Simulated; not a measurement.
**HfO2: further runs on the relaxed cell**

This session takes HfO2 and sets out to see whether it has a gap, which orbitals make up the states near it and how charge is shared, get the carriers' masses, compare with the cell as listed and compute the optical spectrum.

Method: DFT PBE, scalar-relativistic, plane waves, PAW.

3 further runs of the same task are left out: 1 that didn't finish, 2 set aside as unsound or not needed.

**Measured values to compare with.**

“Temperature dependence of self-trapped exciton luminescence in nanostructured hafnia powder”, 2021, arxiv:2112.02602 quotes, for a bulk crystal of HfO2: band gap 5.54 eV (indirect).

The results are compared with them further down.

## 1. Starting point

The structure is monoclinic, space group P2_1/c (No. 14). The conventional cell has a = 5.161 Å, b = 5.212 Å, c = 5.352 Å, α = 90.00°, β = 99.65°, γ = 90.00°. Hf (site symmetry 1) is surrounded by 7 O at 2.05 to 2.27 Å. Around O (site symmetry 1) lie 4 Hf at 2.16 to 2.27 Å. O (site symmetry 1) has 3 Hf at 2.05 to 2.15 Å as nearest neighbours.

As a file:

```
Hf O
1.0
     5.16084    0.00000   -0.01534
     0.00000    5.21219    0.00000
    -0.88148    0.00000    5.27872
Hf O
4 8
Cartesian
  1.2393 0.2234 1.0959
  3.4808 2.8295 1.5282
  3.0401 4.9888 4.1675
  0.7985 2.3827 3.7352
  1.8977 3.9468 2.5095
  2.8224 1.3407 0.1145
  2.3817 1.2654 2.7539
  1.4570 3.8715 5.1488
  0.0397 1.7135 1.8379
  4.6804 4.3196 0.7861
  4.2396 3.4987 3.4255
  -0.4010 0.8926 4.4773
```

This cell was relaxed beforehand with the same method: volume 11.83 Å³/atom, gap on the mesh 4.04 eV.

## 2. Bands, states and charges

File input.yaml:

```yaml
crystal:
  lattice:
    - [5.1608408584, 0.0, -0.0153390581]
    - [0.0, 5.2121898925, 0.0]
    - [-0.8814769858, 0.0, 5.2787237314]
  atoms:
    - { symbol: Hf, position: [0.2757243767, 0.0428613276, 0.2084023821] }
    - { symbol: Hf, position: [0.7242756233, 0.5428613276, 0.2915976179] }
    - { symbol: Hf, position: [0.7242756233, 0.9571386724, 0.7915976179] }
    - { symbol: Hf, position: [0.2757243767, 0.4571386724, 0.7084023821] }
    - { symbol: O, position: [0.4491331766, 0.757223564, 0.4767005038] }
    - { symbol: O, position: [0.5508668234, 0.257223564, 0.0232994962] }
    - { symbol: O, position: [0.5508668234, 0.242776436, 0.5232994962] }
    - { symbol: O, position: [0.4491331766, 0.742776436, 0.9767005038] }
    - { symbol: O, position: [0.0672019327, 0.3287421766, 0.3483696689] }
    - { symbol: O, position: [0.9327980673, 0.8287421766, 0.1516303311] }
    - { symbol: O, position: [0.9327980673, 0.6712578234, 0.6516303311] }
    - { symbol: O, position: [0.0672019327, 0.1712578234, 0.8483696689] }
basis:
  ecutwfc: 420
kpoints:
  mp_grid: { grid: [6, 6, 6] }
  band_path:
    path:
      - [0.0, 0.0, 0.0]
      - [0.0, 0.5, 0.0]
      - [0.0, 0.5, 0.5]
      - [0.0, 0.0, 0.5]
      - [0.0, 0.0, 0.0]
      - [-0.5, 0.0, 0.5]
      - [-0.5, 0.5, 0.5]
      - [0.0, 0.5, 0.0]
      - [-0.5, 0.5, 0.0]
      - [-0.5, 0.0, 0.0]
      - [0.0, 0.0, 0.0]
    npoints: 10
hamiltonian:
  xc: pbe
scf:
  occupations: { method: gaussian, width: 0.02 }
  n_extra_bands: 30
output:
  forces: true
  stress: true
  eigenvalues: true
  populations: true
  dos: { projected: true, de: 0.02, nscf_kmesh: { grid: [9, 9, 9] } }
  bader: false
  write_density: true
  write_potential: true
  elf: true
  volumetric_format: npy
```

Command:

```
$ dft run input.yaml --threads 2 --pin off --max-ram 5120MiB --backend cpu --events-out ev --progress --plain --runs-dir out
```

Log:

```text
Warning: RAYON_NUM_THREADS=2 ignored (pool sized by the plan → 2); use --threads N
scf.n_extra_bands = 30 over 76 filled bands (N_el = 152.0): the run solves 106 bands
Engine: dft, aarch64-unknown-linux-gnu
Pseudopotentials: kind: paw
Pseudopotential: Hf, paw, valence charge 26, recommended cutoff 420 eV (normal), Hf.paw
Pseudopotential: O, paw, valence charge 6, recommended cutoff 420 eV (normal), O.paw
Functional definition: PBE
  parameter kappa = 0.804
  parameter beta = 0.06672455060314922
  exchange = pbe_x(kappa = kappa, mu = beta*pi^2/3)
  correlation = pbe_c(beta = beta)
Crystal: 12 atoms, lattice volume = 141.923 Å³
Basis set: ecut = 420 eV, 2773 PW (Γ), exchange–correlation on 72×72×72 points (8 copies of the dense FFT grid, shifted against one another)
Bands: 106, of which v1, the nominal top of the filled ones, is band 76 counted from 1 (75 counted from 0)
Symmetry: 4 space group operations
Space group: P21/c (ITA 14), of the structure as read, at distance tolerance 5.2e-5 Å
k-points: 80 of 216
Non-local potential: Hf, projectors of the file, l = 0: 3, l = 1: 2, l = 2: 2, l = 3: 3
Non-local potential: O, projectors of the file, l = 0: 2, l = 1: 2, l = 2: 1
PAW form: soft (Blöchl's): semilocal exchange-correlation on the pseudo side does not see the compensation charge
PAW one-centre angular grid: Hf, 590 points (default); XC on 64 Gauss nodes
PAW one-centre angular grid: O, 110 points (default); XC on 64 Gauss nodes
Initial density: superposition of atomic densities (neutral atoms: chi_scale 0, normalization atom), corrected by the library's trained network
Initial wavefunctions: pseudopotential atomic-orbital guess
Functional: x = pbe(κ = 0.804, μ = 0.2195149727645171), c = pbe(β = 0.06672455060314922)
SCF iter   1: F=—  HF=-67446.717904 eV  |F-HF|=—  |Δ(HF+E_count)|=         —  Δρ=2.83e-3  dr2=4.63e-3  ethr=1.77e-3  ⟨swp⟩=5.7  Hψ=26837  notcnv=0  defer=1103
preconditioner: auto → Resta (q_TF=auto, 2.760 Å⁻¹)  ε∞=4.3  [insulator: Δε(μ)=4.050 eV  Ē_g=20.607 eV  σ=0.020 eV  W_gap=1.00  n_scr=52 (ndim 8)  ℏωp=37.4 eV  f_vac=0.081  D(μ)=0.00/eV (n_scr^D=0)  ε∞_Penn≈4.3]
SCF iter   2: F=—  HF=-67446.719258 eV  |F-HF|=—  |Δ(HF+E_count)|=   1.35e-3  Δρ=1.46e-3  dr2=1.04e-3  ethr=3.04e-6  ⟨swp⟩=2.0  Hψ=15054  notcnv=0  defer=1888
SCF iter   3: F=—  HF=-67446.720005 eV  |F-HF|=—  |Δ(HF+E_count)|=   7.47e-4  Δρ=5.81e-4  dr2=2.57e-4  ethr=6.84e-7  ⟨swp⟩=2.0  Hψ=11067  notcnv=0  defer=1888
SCF iter   4: F=—  HF=-67446.720175 eV  |F-HF|=—  |Δ(HF+E_count)|=   1.70e-4  Δρ=1.02e-4  dr2=1.29e-5  ethr=1.69e-7  ⟨swp⟩=2.0  Hψ=11359  notcnv=0  defer=1888
SCF iter   5: F=—  HF=-67446.720139 eV  |F-HF|=—  |Δ(HF+E_count)|=   3.58e-5  Δρ=5.37e-5  dr2=3.94e-6  ethr=8.48e-9  ⟨swp⟩=2.0  Hψ=11527  notcnv=0  defer=1888
SCF iter   6: F=—  HF=-67446.720140 eV  |F-HF|=—  |Δ(HF+E_count)|=   1.32e-6  Δρ=2.41e-5  dr2=7.03e-7  ethr=2.59e-9  ⟨swp⟩=2.0  Hψ=11359  notcnv=0  defer=1888
SCF iter   7: F=—  HF=-67446.720140 eV  |F-HF|=—  |Δ(HF+E_count)|=   9.76e-8  Δρ=5.40e-6  dr2=4.02e-8  ethr=6.58e-11  ⟨swp⟩=13.1  Hψ=66792  notcnv=0
SCF iter   8: F=-67446.720140 eV  HF=-67446.720140 eV  |F-HF|=7.22e-9  |Δ(HF+E_count)|=   3.81e-8  Δρ=3.98e-6  dr2=2.32e-8  ethr=2.65e-11  ⟨swp⟩=9.6  Hψ=51383  notcnv=0
SCF 1 converged in 8 iterations: F = -67446.720140 eV  dr2 = 2.32e-8
NSCF: frozen V_eff on 101 k-points
NSCF: frozen V_eff on 205 k-points
SCF converged after 8 iterations
Free energy (F): -67446.720140 eV
Harris-Foulkes:  -67446.720140 eV  (|F-HF|=7.22e-9)
Internal energy: -67446.720140 eV  (E = F + TS)
E sigma→0 (E₀):  -67446.720140 eV
Fermi energy:    15.713098 eV
--- Per-component energies (eV) ---
  E_band       = -65.961581
  E_kinetic    = 3083.563723
  E_local      = -24890.797045  (includes V_loc(G=0)·N_el)
  E_nonlocal   = -4588.418979
  E_hartree    = 11365.736823
  E_xc         = -1789.854344
  E_vxc        = -1817.420542  (∫ρ·V_xc dr)
  E_paw        = -28972.813102  (= ΣΔE_a)
  E_vpaw       = 5415.640454  (= ΣTr[D̂ρ^β])
  E_aug_tail   = 0.019861  (compensation charges beyond the density's cutoff)
  E_ewald      = -21654.157077
  E_smearing   = -0.000000  (= −TS)
  E_closure    = -0.000000  (closes the sum)
  Σ components = -67446.720140   (vs F -67446.720140, Δ=0.00e0)
--- Forces (eV/Å), atoms counted from 1 ---
  atom   1  Hf     0.00431963     0.00066641    -0.00229123
  atom   2  Hf    -0.00431963     0.00066641     0.00229123
  atom   3  Hf    -0.00431963    -0.00066641     0.00229123
  atom   4  Hf     0.00431963    -0.00066641    -0.00229123
  atom   5  O      0.00138570    -0.00047542    -0.00139647
  atom   6  O     -0.00138570    -0.00047542     0.00139647
  atom   7  O     -0.00138570     0.00047542     0.00139647
  atom   8  O      0.00138570     0.00047542    -0.00139647
  atom   9  O     -0.00028103    -0.00009646     0.00043776
  atom  10  O      0.00028103    -0.00009646    -0.00043776
  atom  11  O      0.00028103     0.00009646    -0.00043776
  atom  12  O     -0.00028103     0.00009646     0.00043776
  max |Σ_I F_I| component: 1.73e-18 eV/Å
--- Stress (GPa, compression-positive) ---
        0.006361       0.000000      -0.008537
        0.000000      -0.005941       0.000000
       -0.008538       0.000000       0.004551
  P = ⅓ Tr σ = 0.0017 GPa (0.017 kbar)
--- Band table (eV; the first three rows and the last of 80) ---
  k-point 0: bands = ["-46.7719", "-46.7542", "-46.7518", "-46.7511", "-15.8120", "-15.7865", "-15.7597", "-15.5950", "-15.5279", "-15.4953", "-15.4717", "-15.4373", "-15.4095", "-15.4095", "-15.3585", "-15.3078", "-4.2915", "-2.9988", "-2.8828", "-2.8303", "-2.4082", "-2.3968", "-2.2958", "-2.2057", "3.3362", "3.3450", "3.3479", "3.3483", "3.3551", "3.3559", "3.3616", "3.3649", "3.3661", "3.3672", "3.3696", "3.3714", "3.3735", "3.3738", "3.3755", "3.3797", "3.3858", "3.3861", "3.3876", "3.3901", "3.3940", "3.3994", "3.4031", "3.4111", "3.4190", "3.4311", "3.4430", "3.4776", "8.3170", "8.4217", "8.9325", "9.1455", "9.2403", "9.5715", "10.3319", "10.6393", "10.8090", "10.9813", "11.0040", "11.1334", "11.6663", "11.8264", "11.8443", "11.9016", "12.0795", "12.5721", "12.5785", "12.6932", "13.1400", "13.1935", "13.4852", "13.6928", "18.2205", "18.6859", "18.7940", "19.1438", "19.3191", "19.4473", "19.6390", "19.8511", "20.0879", "20.2412", "20.7009", "20.8956", "21.1230", "21.5239", "21.8356", "22.3204", "22.3861", "22.8762", "23.6772", "23.8298", "24.3214", "25.7958", "25.9521", "26.0526", "26.8364", "27.1432", "27.7071", "27.9518", "28.1519", "28.3795"]
  k-point 1: bands = ["-46.7707", "-46.7552", "-46.7518", "-46.7514", "-15.7956", "-15.7610", "-15.7489", "-15.6120", "-15.5452", "-15.4868", "-15.4679", "-15.4534", "-15.4101", "-15.4015", "-15.3624", "-15.3322", "-4.1901", "-2.9717", "-2.9206", "-2.8253", "-2.4880", "-2.3810", "-2.3338", "-2.2197", "3.3357", "3.3444", "3.3462", "3.3491", "3.3534", "3.3559", "3.3638", "3.3648", "3.3665", "3.3674", "3.3694", "3.3702", "3.3716", "3.3751", "3.3761", "3.3826", "3.3842", "3.3856", "3.3885", "3.3922", "3.3932", "3.3958", "3.4077", "3.4104", "3.4192", "3.4301", "3.4409", "3.4715", "8.4003", "8.5590", "9.1104", "9.1887", "9.3596", "9.6331", "10.2220", "10.5566", "10.6398", "10.8718", "11.1229", "11.2085", "11.5058", "11.6423", "11.9149", "12.0255", "12.0959", "12.3948", "12.4759", "12.8016", "13.0063", "13.1143", "13.3887", "13.5900", "18.2499", "18.6296", "18.6904", "19.2522", "19.4138", "19.4679", "19.9194", "20.0243", "20.0274", "20.3541", "20.5832", "20.9128", "21.3059", "21.5568", "21.7603", "22.3501", "22.3806", "22.9105", "23.5094", "23.8529", "24.2338", "25.1842", "26.0730", "26.1602", "27.0580", "27.1894", "27.7552", "27.9573", "28.0246", "28.7192"]
  k-point 2: bands = ["-46.7673", "-46.7582", "-46.7518", "-46.7516", "-15.7497", "-15.7208", "-15.6957", "-15.6395", "-15.6043", "-15.4998", "-15.4583", "-15.4553", "-15.4185", "-15.3932", "-15.3827", "-15.3722", "-3.9105", "-3.1395", "-2.9030", "-2.8182", "-2.5117", "-2.4154", "-2.3994", "-2.2726", "3.3350", "3.3389", "3.3496", "3.3513", "3.3516", "3.3571", "3.3605", "3.3635", "3.3660", "3.3677", "3.3693", "3.3718", "3.3738", "3.3739", "3.3768", "3.3808", "3.3817", "3.3871", "3.3871", "3.3875", "3.3979", "3.4015", "3.4124", "3.4144", "3.4205", "3.4273", "3.4356", "3.4552", "8.6530", "8.9466", "9.2293", "9.4031", "9.7594", "9.9107", "9.9158", "10.1770", "10.3162", "10.9062", "11.1164", "11.2104", "11.3716", "11.5019", "11.7308", "11.8744", "12.1834", "12.2996", "12.3807", "12.7209", "12.9374", "13.0868", "13.1510", "13.3526", "18.3160", "18.4875", "18.7403", "19.0474", "19.5628", "19.6944", "20.1434", "20.1898", "20.3758", "20.4473", "20.6896", "20.9950", "21.3669", "21.6732", "21.9337", "22.3444", "22.3706", "22.9890", "23.0980", "23.7751", "24.0869", "24.2595", "26.2267", "26.8440", "26.9535", "27.2891", "27.6043", "27.8296", "28.1921", "29.2098"]
  k-point 79: bands = ["-46.7599", "-46.7599", "-46.7545", "-46.7545", "-15.7903", "-15.7903", "-15.7648", "-15.7648", "-15.4725", "-15.4725", "-15.4099", "-15.4099", "-15.4058", "-15.4058", "-15.3496", "-15.3496", "-3.4410", "-3.4410", "-3.1370", "-3.1370", "-2.3222", "-2.3222", "-2.2904", "-2.2904", "3.3445", "3.3445", "3.3489", "3.3489", "3.3575", "3.3575", "3.3575", "3.3575", "3.3725", "3.3725", "3.3729", "3.3729", "3.3752", "3.3752", "3.3813", "3.3813", "3.3833", "3.3833", "3.3834", "3.3834", "3.3933", "3.3933", "3.4070", "3.4070", "3.4228", "3.4228", "3.4377", "3.4377", "9.2953", "9.2953", "9.5131", "9.5131", "9.8408", "9.8408", "10.1606", "10.1606", "10.9151", "10.9151", "10.9805", "10.9805", "11.3870", "11.3870", "11.4320", "11.4320", "12.1183", "12.1183", "12.5071", "12.5071", "12.6611", "12.6611", "12.9581", "12.9581", "18.1784", "18.1784", "18.8683", "18.8683", "19.3191", "19.3191", "19.6931", "19.6931", "20.4877", "20.4877", "20.5932", "20.5932", "21.7962", "21.7962", "22.5747", "22.5747", "23.3415", "23.3415", "23.7931", "23.7931", "24.6621", "24.6621", "25.0263", "25.0263", "25.9285", "25.9285", "26.3009", "26.3009", "29.6939", "29.6939"]
--- Löwdin populations: 12 sites ---
  site symbol       q [e]
     0     Hf     24.5630
     1     Hf     24.5630
     2     Hf     24.5630
     3     Hf     24.5630
     4      O      6.6940
     5      O      6.6940
     6      O      6.6940
     7      O      6.6940
     8      O      6.6478
     9      O      6.6478
    10      O      6.6478
    11      O      6.6478
  spilling = 0.002505 (of n_electrons = 152.000000)
```

Run time: 2.6 min. Hardware: 2 threads of Arm Neoverse V2, shared host; peak memory 1.8 GiB.

By site:

```
atom  Löwdin electrons
 Hf1             24.56
 Hf2             24.56
 Hf3             24.56
 Hf4             24.56
  O5              6.69
  O6              6.69
  O7              6.69
  O8              6.69
  O9              6.65
 O10              6.65
 O11              6.65
 O12              6.65
```

The Löwdin counts miss 0.38 of the 152 electrons, which the atomic orbitals do not span, so they are no charges.

From bands.tsv, the levels nearest the gap at the path's corners, in eV from the valence-band top:

| point | band 73 | band 74 | band 75 | band 76 | band 77 | band 78 | band 79 | band 80 |
| --- | --- | --- | --- | --- | --- | --- | --- | --- |
| Γ | -0.55 | -0.50 | -0.21 | 0.00 | 4.53 | 4.99 | 5.10 | 5.45 |
| Z | -0.82 | -0.82 | -0.44 | -0.44 | 4.94 | 4.94 | 5.50 | 5.50 |
| D | -0.91 | -0.91 | -0.66 | -0.66 | 4.90 | 4.90 | 5.08 | 5.08 |
| B | -0.84 | -0.84 | -0.50 | -0.50 | 4.71 | 4.71 | 5.15 | 5.15 |
| Γ | -0.55 | -0.50 | -0.21 | 0.00 | 4.53 | 4.99 | 5.10 | 5.45 |
| A | -0.96 | -0.96 | -0.53 | -0.53 | 4.33 | 4.33 | 5.45 | 5.45 |
| E | -1.03 | -1.03 | -0.73 | -0.73 | 4.48 | 4.48 | 5.17 | 5.17 |
| Z | -0.82 | -0.82 | -0.44 | -0.44 | 4.94 | 4.94 | 5.50 | 5.50 |
| C2 | -0.92 | -0.92 | -0.60 | -0.60 | 4.68 | 4.68 | 5.16 | 5.16 |
| Y2 | -0.75 | -0.56 | -0.46 | -0.08 | 4.04 | 5.03 | 5.06 | 5.11 |
| Γ | -0.55 | -0.50 | -0.21 | 0.00 | 4.53 | 4.99 | 5.10 | 5.45 |

Highest filled and lowest empty level along the path:

```
distance (1/Å)  highest filled (eV)  lowest empty (eV)
          0.00                 0.00               4.53
          0.24                -0.13               4.82
          0.48                -0.38               4.95
          0.72                -0.46               4.95
          0.96                -0.56               4.94
          1.20                -0.66               4.90
          1.44                -0.64               4.81
          1.68                -0.52               4.72
          1.92                -0.41               4.66
          2.16                -0.15               4.57
          2.40                 0.00               4.53
          2.71                -0.12               4.69
          3.02                -0.40               4.34
          3.30                -0.54               4.33
          3.54                -0.67               4.39
          3.78                -0.73               4.48
          4.09                -0.67               4.62
          4.41                -0.48               4.89
          4.69                -0.49               4.89
          4.93                -0.65               4.73
          5.18                -0.60               4.68
          5.42                -0.42               4.42
          5.66                -0.13               4.09
          5.91                -0.08               4.09
          6.16                -0.03               4.53
          6.40                 0.00               4.53
```

States per cell in windows of 1 eV, from dos.tsv and pdos.tsv (zero at the valence-band top):

| from | to | total | Hf 5d | O 2p |
| --- | --- | --- | --- | --- |
| -5 | -4 | 8.85 | 2.13 | 6.19 |
| -4 | -3 | 9.02 | 1.79 | 6.76 |
| -3 | -2 | 9.09 | 1.24 | 7.40 |
| -2 | -1 | 12.11 | 1.08 | 10.60 |
| -1 | 0 | 8.15 | 0.35 | 7.60 |
| 0 | 1 | 0.01 | 0.00 | 0.01 |
| 1 | 2 | 0.00 | 0.00 | 0.00 |
| 2 | 3 | 0.00 | 0.00 | 0.00 |
| 3 | 4 | 0.00 | 0.00 | 0.00 |
| 4 | 5 | 4.03 | 3.35 | 0.47 |
| 5 | 6 | 7.85 | 6.44 | 0.92 |
| 6 | 7 | 8.20 | 6.21 | 0.99 |
| 7 | 8 | 6.59 | 4.28 | 0.94 |
| 8 | 9 | 6.47 | 4.08 | 1.00 |
| 9 | 10 | 5.94 | 3.43 | 1.28 |

Below -5 eV lie 105 or so more states.

Density in a lattice plane of the grid's cell (edges 5.16 and 5.35 Å, at 0.243 of the third edge), which holds O.

Ten even steps from ' ' (0.06 e/Å³) to '@' (6.99 e/Å³):
```
....::....          ..--++**++::..              
::====--::..          ..::::....              ..
==****==::..                                  ..
--====--..                                    ..
..::::....                                    ..
                                                
                        ....::..                
                      ..--++++==::              
                    ..--##@@@@**::..            
                    ..==%%@@%%++::              
  ........          ..--++**++::..              
::------..            ..::::..                  
--==++--::..                                  ..
::==--::..                                    ..
........                                        
                                                
                        ........                
                      ..--++++--..              
                    ..--##@@%%**::              
                    ..==%%@@%%++::              
```
Columns run along the first of these edges and rows up along the second, over one cell in 24 and 20 even steps from the bottom left corner. Atoms in the plane (fractional): O at (0.55, 0.02), O at (0.55, 0.52).

ELF in the same plane.

Ten even steps from ' ' (0.03) to '@' (0.82):
```
@@@@@@@@@@**--..::**@@@@@@%%@@@@@@**--    ::++%%
@@@@@@@@@@##==....==##@@@@@@@@%%**--..  ..==##@@
@@%%%%@@@@##--..  ..--**####++==::      ::**%%@@
@@@@@@@@%%++::      ....::....          ::**%%@@
@@@@@@%%**--..          ..........      ..==##@@
%%%%##++::......    ..::==******++--..    ::++##
----::..          ..==##@@@@@@@@%%**--..    ..::
                ..==##@@@@@@@@@@@@%%++::        
..::::::....    ::**@@@@##==++%%@@@@**::        
++**####**--....--##@@@@##==**@@@@%%++..    ..--
@@@@@@@@%%**::..::**@@@@@@%%@@@@@@##--    ..==##
@@@@@@@@@@##--....==##@@@@@@@@%%**--..  ..==##@@
@@@@@@@@@@**::    ..--**##**++==::      ..++%%@@
@@@@@@@@##==..        ........          ::++%%@@
@@@@@@##++::......      ..........      ..==##%%
####**==::........  ..::==******++--..    ..==**
::::....  ..........--##@@@@@@@@%%##--..    ..::
                ..--##@@@@@@@@@@@@%%++::        
..::----::..    ::**@@@@##++**%%@@@@**::        
**##%%%%**==....::**@@@@**==**@@@@%%++..    ..==
```
Columns run along the first of these edges and rows up along the second, over one cell in 24 and 20 even steps from the bottom left corner. Atoms in the plane (fractional): O at (0.55, 0.02), O at (0.55, 0.52).

Both are smooth fields of the valence electrons: close to the nuclei they are not physical.

Outside the cores ELF peaks at 0.84 in the shell around O, 0.6 Å from O.

## 3. Band edges anywhere in the zone

Changes to input.yaml since step 2:

```diff
@@ -22,16 +22,3 @@
   mp_grid: { grid: [6, 6, 6] }
-  band_path:
-    path:
-      - [0.0, 0.0, 0.0]
-      - [0.0, 0.5, 0.0]
-      - [0.0, 0.5, 0.5]
-      - [0.0, 0.0, 0.5]
-      - [0.0, 0.0, 0.0]
-      - [-0.5, 0.0, 0.5]
-      - [-0.5, 0.5, 0.5]
-      - [0.0, 0.5, 0.0]
-      - [-0.5, 0.5, 0.0]
-      - [-0.5, 0.0, 0.0]
-      - [0.0, 0.0, 0.0]
-    npoints: 10
+  band_path: { path: [VBM, CBM], npoints: 2 }
 hamiltonian:
@@ -40,13 +27,11 @@
   occupations: { method: gaussian, width: 0.02 }
-  n_extra_bands: 30
 output:
-  forces: true
-  stress: true
+  forces: false
+  stress: false
   eigenvalues: true
-  populations: true
-  dos: { projected: true, de: 0.02, nscf_kmesh: { grid: [9, 9, 9] } }
-  bader: false
-  write_density: true
-  write_potential: true
-  elf: true
-  volumetric_format: npy
+checkpoint:
+  read: start.run
+  write: ck
+  compress: false
+  write_wavefunctions: false
+  write_every: 100000
```

Command:

```
$ dft run input.yaml --threads 2 --pin off --max-ram 5120MiB --backend cpu --events-out ev --progress --plain --runs-dir out
```

Log, cut to the lines that bear on the results:

```text
[...]
SCF converged after 3 iterations
Free energy (F): -67446.720268 eV
[...]
E sigma→0 (E₀):  -67446.720268 eV
Fermi energy:    15.713120 eV
[...]
--- Band table (eV; the first three rows and the last of 80) ---
[...]
```

Wall time 88 s (2 threads of Arm Neoverse V2, shared host); peak memory 0.91 GiB.

start.run is the saved state of the run that this one goes on from.

(Continued in part 2 of 3.)
